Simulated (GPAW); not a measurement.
The system is NbRu3C.

```
CELL_PARAMETERS angstrom
4.06514 0.00000 0.00000
0.00000 4.06514 0.00000
0.00000 0.00000 4.06514
ATOMIC_POSITIONS crystal
Ru 0.50000 0.50000 0.00000
Ru 0.50000 0.00000 0.50000
Ru 0.00000 0.50000 0.50000
Nb 0.00000 0.00000 0.00000
C 0.50000 0.50000 0.50000
```

The cell comes from a database or a generator and needn't be the stable form of this composition.

* Program: GPAW 26.7.0
* Task: relaxation of cell and atoms
* Functional: PBEsol
* Potentials or basis: PAW data sets generated in the run's folder for this functional
* Cutoff: 800 eV
* Basis: pw
* k mesh: 5 × 5 × 5
* Occupations: fermi-dirac, width 0.05 eV
* Spin: no spin polarisation

At the start: pressure -11.8 GPa; volume 13.44 Å³/atom.

Where does the relaxation end?

Over 4 steps the energy falls by 21.3 meV/atom and the volume is 12.88 Å³/atom (-4.2 %); space group Pm-3m (No. 221, to 0.05 Å).

The path:
```
step  energy change (eV)  largest force (eV/Å)  pressure (GPa)  volume (Å³)
   1              0.0000                0.0000          -11.83        67.18
   2             -0.0379                0.0000           -9.64        66.61
   3             -0.1060                0.0000            0.59        64.26
   4             -0.1063                0.0000           -0.02        64.39
```

Final structure:
```
Ru Nb C
1.0
     4.00808    0.00000    0.00000
     0.00000    4.00808    0.00000
     0.00000    0.00000    4.00808
Ru Nb C
3 1 1
Direct
  0.50000 0.50000 0.00000
  0.50000 0.00000 0.50000
  0.00000 0.50000 0.50000
  0.00000 0.00000 0.00000
  0.50000 0.50000 0.50000
```

Caveat: the real-space grid changes only in steps as the cell moves.

Cost: the PBEsol cell relaxation behind this (5 atoms in its input) needed 68 s (wall time) on one thread of AMD EPYC 9R45 (Zen 5). The host was shared, so the time is rough.
